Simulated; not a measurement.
# Zr: response to strain

Aim: deform Zr (equal xx and yy strain of -1 %) and compute stress, forces and field gradients with LAPW, PAW and all-electron datasets made for the crystal.

Computed with an electronic-structure code (DFT PBE, scalar-relativistic, unless a step's input says otherwise).

### 1 The structure to begin with

Symmetry: P6_3/mmc, No. 194, hexagonal system. The conventional cell has a = 3.232 Å, b = 3.232 Å, c = 5.147 Å, α = 90.00°, β = 90.00°, γ = 120.00°. Around Zr (site symmetry -6m2) lie 12 Zr at 3.18 to 3.23 Å.

As a file:

```
Zr
1.0
     3.23200    0.00000    0.00000
    -1.61600    2.79899    0.00000
     0.00000    0.00000    5.14700
Zr
2
Direct
  0.33333 0.66667 0.25000
  0.66667 0.33333 0.75000
```

Atoms are numbered in the order of the input: Zr1, Zr2.

### 2 After the deformation

Space group P6_3/mmc before, P6_3/mmc after.

### 3 All-electron LAPW

The input, input.yaml:

```yaml
crystal:
  lattice:
    - [3.1996782403, 0.0, 0.0]
    - [-1.5998391201, 2.7710026399, 0.0]
    - [0.0, 0.0, 5.147]
  atoms:
    - { symbol: Zr, position: [0.3333333333, 0.6666666667, 0.25] }
    - { symbol: Zr, position: [0.6666666667, 0.3333333333, 0.75] }
kpoints:
  mp_grid: { grid: [13, 13, 7] }
  band_path:
    path:
      - [0.0, 0.0, 0.0]
      - [0.5, 0.0, 0.0]
      - [0.3333333333, 0.3333333333, 0.0]
      - [0.0, 0.0, 0.0]
      - [0.0, 0.0, 0.5]
      - [0.5, 0.0, 0.5]
      - [0.3333333333, 0.3333333333, 0.5]
      - [0.0, 0.0, 0.5]
      - [0.5, 0.0, 0.5]
    npoints: 5
scf:
  occupations: { method: fermi_dirac, width: 0.08 }
hamiltonian:
  xc: pbe
  pseudopotentials: { kind: all_electron, lapw: { basis_error: 0.001 } }
output:
  forces: true
  stress: true
  eigenvalues: true
```

On the command line:

```console
$ dft run input.yaml --threads 1 --pin off --max-ram 3072MiB --backend cpu --events-out ev --progress --plain --runs-dir out
```

Log:

```text
LAPW: plane waves up to 6.782 Å⁻¹, error target 1.0e-3 eV per atom; small_component_spin mean_spin; Zr in spheres of 1.584 Å, 22 of its electrons in bands, Dirac shells []
Engine: dft
Pseudopotentials: kind: all_electron
Pseudopotential: Zr, LAPW, valence charge 22, Koelling and Harmon's equation, gaussian nucleus
Functional definition: PBE
  parameter kappa = 0.804
  parameter beta = 0.06672455060314922
  exchange = pbe_x(kappa = kappa, mu = beta*pi^2/3)
  correlation = pbe_c(beta = beta)
Crystal: 2 atoms, lattice volume = 45.635 Å³
Basis set: ecut = 175.25462362634224 eV, 245 PW (Γ), exchange–correlation at level 2
Bands: 27, of which v1, the nominal top of the filled ones, is band 22 counted from 1 (21 counted from 0)
Symmetry: 24 space group operations
Space group: P63/mmc (ITA 194), of the structure as read, at distance tolerance 3.6e-5 Å
k-points: 84 of 1183
Non-local potential: Zr, projectors of the file, none
Initial density: superposition of atomic densities (chi_scale 0.1, normalization cell)
Initial wavefunctions: plane waves of lowest kinetic energy (no species holds an atomic orbital)
Functional: x = pbe(κ = 0.804, μ = 0.2195149727645171), c = pbe(β = 0.06672455060314922)
iter 1 solved again at ethr=3.30e-4 eV; its pass at ethr=1.00e-1 eV (dr2=1.45e-1 eV) is discarded
SCF iter   1: F=—  HF=-195854.400861 eV  |F-HF|=—  |Δ(HF+E_count)|=         —  Δρ=1.87e-2  dr2=1.46e-1  ethr=3.30e-4  ⟨swp⟩=2.7  Hψ=15115  notcnv=0
preconditioner: auto → Kerker (q_TF=auto, 2.712 Å⁻¹)  [metal: Δε(μ)=0.004 eV  Ē_g=3.841 eV  σ=0.080 eV  W_gap=0.01  n_scr=22 (ndim 8)  ℏωp=15.5 eV  f_vac=0.000  D(μ)=1.90/eV (n_scr^D=22)]
SCF iter   2: F=—  HF=-195854.248059 eV  |F-HF|=—  |Δ(HF+E_count)|=   1.53e-1  Δρ=1.10e-2  dr2=5.83e-2  ethr=3.30e-4  ⟨swp⟩=2.0  Hψ=7253  notcnv=0
SCF iter   3: F=—  HF=-195854.237567 eV  |F-HF|=—  |Δ(HF+E_count)|=   1.05e-2  Δρ=5.90e-3  dr2=1.84e-2  ethr=1.33e-4  ⟨swp⟩=2.0  Hψ=7062  notcnv=0
iter 4 solved again at ethr=3.58e-6 eV; its pass at ethr=4.18e-5 eV (dr2=1.58e-3 eV) is discarded
SCF iter   4: F=—  HF=-195854.236093 eV  |F-HF|=—  |Δ(HF+E_count)|=         —  Δρ=1.62e-3  dr2=1.57e-3  ethr=3.58e-6  ⟨swp⟩=2.0  Hψ=11777  notcnv=0
the basis was enlarged: its passes take 570.7 KiB over the memory plan, 1 of 1 planned eigensolver slots
SCF iter   5: F=—  HF=-195854.235939 eV  |F-HF|=—  |Δ(HF+E_count)|=   1.54e-4  Δρ=4.21e-4  dr2=9.82e-5  ethr=3.58e-6  ⟨swp⟩=2.0  Hψ=7066  notcnv=0
SCF iter   6: F=—  HF=-195854.235944 eV  |F-HF|=—  |Δ(HF+E_count)|=   5.19e-6  Δρ=1.51e-4  dr2=1.33e-5  ethr=2.23e-7  ⟨swp⟩=2.0  Hψ=7066  notcnv=0
SCF iter   7: F=—  HF=-195854.235943 eV  |F-HF|=—  |Δ(HF+E_count)|=   5.32e-7  Δρ=2.15e-5  dr2=3.19e-7  ethr=3.01e-8  ⟨swp⟩=2.0  Hψ=7066  notcnv=0
SCF iter   8: F=-195854.235943 eV  HF=-195854.235943 eV  |F-HF|=6.49e-9  |Δ(HF+E_count)|=   2.32e-8  Δρ=8.41e-6  dr2=3.53e-8  ethr=7.24e-10  ⟨swp⟩=2.1  Hψ=7074  notcnv=0
SCF 1 converged in 8 iterations: F = -195854.235943 eV  dr2 = 3.53e-8
NSCF: frozen V_eff on 41 k-points
SCF converged after 8 iterations
Free energy (F): -195854.235943 eV
Harris-Foulkes:  -195854.235943 eV  (|F-HF|=6.49e-9)
Internal energy: -195854.191449 eV  (E = F + TS)
E sigma→0 (E₀):  -195854.213696 eV
Entropy (-TS):   -0.044494 eV (-22.247 meV/atom)
Fermi energy:    16.124057 eV
--- Per-component energies (eV) ---
  E_band       = -3192.517433
  E_kinetic    = 202301.066847
  E_xc         = -6222.282853
  E_electrostatic = -391932.975442  (all electrons and nuclei)
  E_smearing   = -0.044494  (= −TS)
  E_closure    = 0.000000  (closes the sum)
  E_atoms      = -195839.623081  (free atoms, spherical and without spin; not in F)
  Σ components = -195854.235943   (vs F -195854.235943, Δ=0.00e0)
  Basis errors (estimates in eV, not in F): energy 1.7e-4 per atom: plane waves 1.2e-4 (6.2e-5 summed), levels above the bands 5.1e-15, relativity 5.6e-8, radial functions 4.5e-5, core shells 6.6e-7; eigenvalues (radial functions only) 9.3e-7; not estimated: angular momenta, meshes, grids; target (lapw.basis_error) 1.0e-3; muffin-tin radii Zr 1.584 Å
--- Forces (eV/Å), atoms counted from 1 ---
  atom   1  Zr     0.00000000    -0.00000000     0.00000000
  atom   2  Zr    -0.00000000     0.00000000     0.00000000
  max |Σ_I F_I| component: 7.40e-17 eV/Å
--- Stress (GPa, compression-positive) ---
        2.469695       0.000000       0.000000
        0.000000       2.469695       0.000000
        0.000000       0.000000       2.382315
  P = ⅓ Tr σ = 2.4406 GPa (24.406 kbar)
--- Band table (eV; the first three rows and the last of 84) ---
  k-point 0: bands = ["-152.5396", "-152.5396", "-152.5396", "-152.5396", "-152.5372", "-152.5372", "-152.5165", "-152.5165", "-152.5165", "-152.5165", "-32.6406", "-32.4784", "-11.1954", "-10.2727", "-10.2727", "-10.1416", "-10.1299", "-10.1299", "10.4548", "13.0512", "17.0196", "17.0196", "17.0746", "17.3079", "17.7090", "17.7090", "18.3856"]
  k-point 1: bands = ["-152.5396", "-152.5396", "-152.5396", "-152.5396", "-152.5372", "-152.5372", "-152.5165", "-152.5165", "-152.5165", "-152.5165", "-32.6327", "-32.4866", "-11.1466", "-10.2657", "-10.2657", "-10.1976", "-10.1371", "-10.1371", "10.6266", "13.0395", "16.9409", "16.9409", "16.9439", "16.9980", "17.5863", "17.5863", "18.6344"]
  k-point 2: bands = ["-152.5396", "-152.5396", "-152.5396", "-152.5396", "-152.5372", "-152.5372", "-152.5165", "-152.5165", "-152.5165", "-152.5165", "-32.6105", "-32.5094", "-11.0081", "-10.3522", "-10.2461", "-10.2461", "-10.1570", "-10.1570", "11.1102", "12.9162", "16.4111", "16.6134", "16.8476", "16.8476", "17.3120", "17.3120", "19.2075"]
  k-point 83: bands = ["-152.5396", "-152.5396", "-152.5396", "-152.5396", "-152.5372", "-152.5372", "-152.5165", "-152.5165", "-152.5165", "-152.5165", "-32.4549", "-32.4514", "-10.9627", "-10.9558", "-10.7374", "-10.6690", "-10.3293", "-10.3126", "14.4013", "14.4838", "15.0538", "15.0644", "16.0651", "16.1783", "17.9820", "18.4544", "20.6257"]
```

Run time: 15 s. Hardware: 1 thread of AMD EPYC 7B13 (Zen 3), shared host; peak memory 0.41 GiB.

This run gives: pressure 2.44 GPa; no gap.

### 4 PAW on the default files

The input, input.yaml:

```yaml
crystal:
  lattice:
    - [3.1996782403, 0.0, 0.0]
    - [-1.5998391201, 2.7710026399, 0.0]
    - [0.0, 0.0, 5.147]
  atoms:
    - { symbol: Zr, position: [0.3333333333, 0.6666666667, 0.25] }
    - { symbol: Zr, position: [0.6666666667, 0.3333333333, 0.75] }
kpoints:
  mp_grid: { grid: [13, 13, 7] }
scf:
  occupations: { method: fermi_dirac, width: 0.08 }
hamiltonian:
  xc: pbe
  pseudopotentials: { kind: paw }
output:
  forces: true
  stress: true
  eigenvalues: true
  efg: { contact_densities: true }
  write_density: true
  write_potential: true
  elf: true
  volumetric_format: npy
```

On the command line:

```console
$ dft run input.yaml --threads 1 --pin off --max-ram 3072MiB --backend cpu --events-out ev --progress --plain --runs-dir out
```

Log:

```text
Zr: output.efg is read without spin–orbit coupling, which moves field gradients at and beside such atoms by some per cent and up to a factor of two; PAW files take it under magnetization.noncollinear and magnetization.spin_orbit
[... 1 set-up line as earlier in the session ...]
Pseudopotentials: kind: paw
Pseudopotential: Zr, paw, valence charge 12, recommended cutoff 420 eV (normal)
[... 5 set-up lines as earlier in the session ...]
Crystal: 2 atoms, lattice volume = 45.635 Å³
Basis set: ecut = 420 eV, 905 PW (Γ), exchange–correlation on 48×48×72 points (8 copies of the dense FFT grid, shifted against one another)
Bands: 16, of which v1, the nominal top of the filled ones, is band 12 counted from 1 (11 counted from 0)
[... 2 set-up lines as earlier in the session ...]
k-points: 84 of 1183
Non-local potential: Zr, projectors of the file, l = 0: 3, l = 1: 2, l = 2: 2, l = 3: 2
PAW form: soft (Blöchl's): semilocal exchange-correlation on the pseudo side does not see the compensation charge
PAW one-centre angular grid: Zr, 590 points (default); XC on 64 Gauss nodes
Initial density: superposition of atomic densities (neutral atoms: chi_scale 0, normalization atom), corrected by the library's trained network
Initial wavefunctions: pseudopotential atomic-orbital guess
[... 1 set-up line as earlier in the session ...]
SCF iter   1: F=—  HF=-8367.684403 eV  |F-HF|=—  |Δ(HF+E_count)|=         —  Δρ=2.78e-3  dr2=1.16e-3  ethr=1.77e-3  ⟨swp⟩=4.8  Hψ=5721  notcnv=0
preconditioner: auto → Kerker (q_TF=auto, 2.451 Å⁻¹)  [metal: Δε(μ)=0.022 eV  Ē_g=3.197 eV  σ=0.080 eV  W_gap=0.07  n_scr=10 (ndim 8)  ℏωp=15.5 eV  f_vac=0.000  D(μ)=2.06/eV (n_scr^D=22)]
SCF iter   2: F=—  HF=-8367.683880 eV  |F-HF|=—  |Δ(HF+E_count)|=   5.24e-4  Δρ=1.69e-3  dr2=4.82e-4  ethr=4.83e-6  ⟨swp⟩=2.6  Hψ=2955  notcnv=0
SCF iter   3: F=—  HF=-8367.684264 eV  |F-HF|=—  |Δ(HF+E_count)|=   3.84e-4  Δρ=2.88e-4  dr2=2.56e-5  ethr=2.01e-6  ⟨swp⟩=3.0  Hψ=2404  notcnv=0
SCF iter   4: F=—  HF=-8367.684253 eV  |F-HF|=—  |Δ(HF+E_count)|=   1.08e-5  Δρ=1.21e-4  dr2=5.12e-6  ethr=1.07e-7  ⟨swp⟩=2.2  Hψ=2196  notcnv=0
iter 5 did not close the SCF: its close was put off for the readings that it lacked (scf_convergence_deferred on its scf_iter line)
SCF iter   5: F=-8367.684252 eV  HF=-8367.684252 eV  |F-HF|=7.31e-9  |Δ(HF+E_count)|=   7.43e-7  Δρ=1.65e-5  dr2=7.84e-8  ethr=2.13e-8  ⟨swp⟩=2.1  Hψ=2171  notcnv=0
SCF iter   6: F=-8367.684252 eV  HF=-8367.684252 eV  |F-HF|=1.16e-9  |Δ(HF+E_count)|=   2.86e-9  Δρ=3.67e-6  dr2=3.74e-9  ethr=3.27e-10  ⟨swp⟩=5.0  Hψ=8322  notcnv=0
SCF 1 converged in 6 iterations: F = -8367.684252 eV  dr2 = 3.74e-9
SCF converged after 6 iterations
Free energy (F): -8367.684252 eV
Harris-Foulkes:  -8367.684252 eV  (|F-HF|=1.16e-9)
Internal energy: -8367.639751 eV  (E = F + TS)
E sigma→0 (E₀):  -8367.662001 eV
Entropy (-TS):   -0.044501 eV (-22.251 meV/atom)
Fermi energy:    14.321665 eV
--- Per-component energies (eV) ---
  E_band       = -185.168144
  E_kinetic    = 666.478456
  E_local      = -1234.853135  (includes V_loc(G=0)·N_el)
  E_nonlocal   = 161.240132
  E_hartree    = 382.566051
  E_xc         = -323.353921
  E_vxc        = -381.913471  (∫ρ·V_xc dr)
  E_paw        = -5908.347331  (= ΣΔE_a)
  E_vpaw       = -161.250878  (= ΣTr[D̂ρ^β])
  E_aug_tail   = 0.000050  (compensation charges beyond the density's cutoff)
  E_ewald      = -2111.370052
  E_smearing   = -0.044501  (= −TS)
  E_closure    = -0.000000  (closes the sum)
  Σ components = -8367.684252   (vs F -8367.684252, Δ=0.00e0)
--- Forces (eV/Å), atoms counted from 1 ---
  atom   1  Zr     0.00000000    -0.00000000     0.00000000
  atom   2  Zr    -0.00000000     0.00000000     0.00000000
  max |Σ_I F_I| component: 1.39e-17 eV/Å
--- Stress (GPa, compression-positive) ---
        2.444327       0.000000       0.000000
        0.000000       2.444327       0.000000
        0.000000       0.000000       2.360398
  P = ⅓ Tr σ = 2.4164 GPa (24.164 kbar)
--- PAW observables at the nuclei: V_zz in 10²¹ V/m², potentials from the cell's mean, atoms counted from 1 ---
  atom   1  Zr V_zz =    +3.864890   η = 0.0000   by run symmetry: allowed
            electrostatic potential = -5928.694950 V   contact ρ = 490538.303699 e/Å³
  atom   2  Zr V_zz =    +3.864890   η = 0.0000   by run symmetry: allowed
            electrostatic potential = -5928.694950 V   contact ρ = 490538.303699 e/Å³
--- Band table (eV; the first three rows and the last of 84) ---
  k-point 0: bands = ["-34.4426", "-34.2804", "-12.9974", "-12.0742", "-12.0742", "-11.9436", "-11.9314", "-11.9314", "8.6524", "11.2482", "15.2173", "15.2173", "15.2719", "15.5063", "15.9066", "15.9066"]
  k-point 1: bands = ["-34.4347", "-34.2886", "-12.9486", "-12.0672", "-12.0672", "-11.9996", "-11.9386", "-11.9386", "8.8242", "11.2366", "15.1385", "15.1385", "15.1413", "15.1962", "15.7839", "15.7839"]
  k-point 2: bands = ["-34.4125", "-34.3114", "-12.8101", "-12.1542", "-12.0476", "-12.0476", "-11.9585", "-11.9585", "9.3080", "11.1135", "14.6091", "14.8108", "15.0452", "15.0452", "15.5097", "15.5097"]
  k-point 83: bands = ["-34.2569", "-34.2534", "-12.7644", "-12.7575", "-12.5390", "-12.4706", "-12.1311", "-12.1144", "12.5986", "12.6812", "13.2514", "13.2619", "14.2629", "14.3761", "16.1797", "16.6519"]
```

Wall time 4.6 s (1 thread of AMD EPYC 7B13 (Zen 3), shared host); peak memory 0.44 GiB.

This run gives: pressure 2.42 GPa; no gap; Vzz Zr1 3.86 (η = 0.00) (10²¹ V/m²).

Density in a lattice plane of the grid's cell (edges 3.20 and 5.15 Å, at 0.333 of the third edge), which holds Zr.

Ten even steps from ' ' (0.16 e/Å³) to '@' (3.98 e/Å³):
```
                  ....      
              ..--==--::..  
            ..==##%%%%**--..
          ..--##@@@@@@@@**::
          ..==%%@@%%%%@@##::
          ..--##@@@@@@@@**::
            ..==##%%%%**--..
              ..--==--::..  
                  ....      
                            
                            
                            
                            
  ........                  
  ........                  
  ........                  
                            
                            
                            
                            
```
Columns run along the first of these edges and rows up along the second, over one cell in 14 and 20 even steps from the bottom left corner. Atoms in the plane (fractional): Zr at (0.67, 0.75).

ELF in the same plane.

Ten even steps from '0' (0.15) to '9' (0.80):
```
13442000232100
01331014788630
00220159999973
00110279745896
10100389501797
00110279745896
00220159999973
01331014788630
13442000232100
22322111111111
10001123444432
00000024677531
00110013687520
02432113677520
13543112577410
02432113677520
00110013687520
00000024677531
10001123444432
22322111111111
```
Columns run along the first of these edges and rows up along the second, over one cell in 14 and 20 even steps from the bottom left corner. Atoms in the plane (fractional): Zr at (0.67, 0.75).

Both are smooth fields of the valence electrons: close to the nuclei they are not physical.

The highest ELF values outside the cores: 0.74 between the atoms, 2.3 Å from Zr.

(Continued in part 2 of 2.)
